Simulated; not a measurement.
Here is a calculation.

The input input.yaml:

```yaml
crystal:
  lattice:
    - [0.0, 2.88728, 2.88728]
    - [2.88728, 0.0, 2.88728]
    - [2.88728, 2.88728, 0.0]
  atoms:
    - { symbol: As, position: [0.0, 0.0, 0.0] }
    - { symbol: Cr, position: [0.5, 0.5, 0.5], spin: 3.25 }
    - { symbol: Cr, position: [0.75, 0.75, 0.75], spin: -0.01 }
    - { symbol: Cr, position: [0.25, 0.25, 0.25], spin: -2.96 }
hamiltonian:
  xc: pbesol
  pseudopotentials: { kind: paw }
magnetization:
  spin_polarized: true
kpoints:
  mp_grid: { grid: [8, 8, 8] }
scf:
  occupations: { method: fermi_dirac, width: 0.05 }
output:
  forces: true
  stress: true
  eigenvalues: true
```

Potentials or basis: built-in PAW.

Launch:

```console
$ dft run input.yaml --threads 2 --pin off --max-ram 5632MiB --backend cpu --events-out ev --progress --plain --runs-dir out
```

Q: Estimate the net moment.

A: -0.57 μB per cell.

Q: Predict the site moments.

A: As +0.03; Cr +1.34, -0.94 μB.

Time and hardware: the PBEsol single point behind this (4 atoms in its input) took 9.4 s of wall time on 2 threads of Intel Xeon Platinum 8488C (Sapphire Rapids), with a peak memory of 0.49 GiB. The host was shared, so the time is rough. The program was a development build.
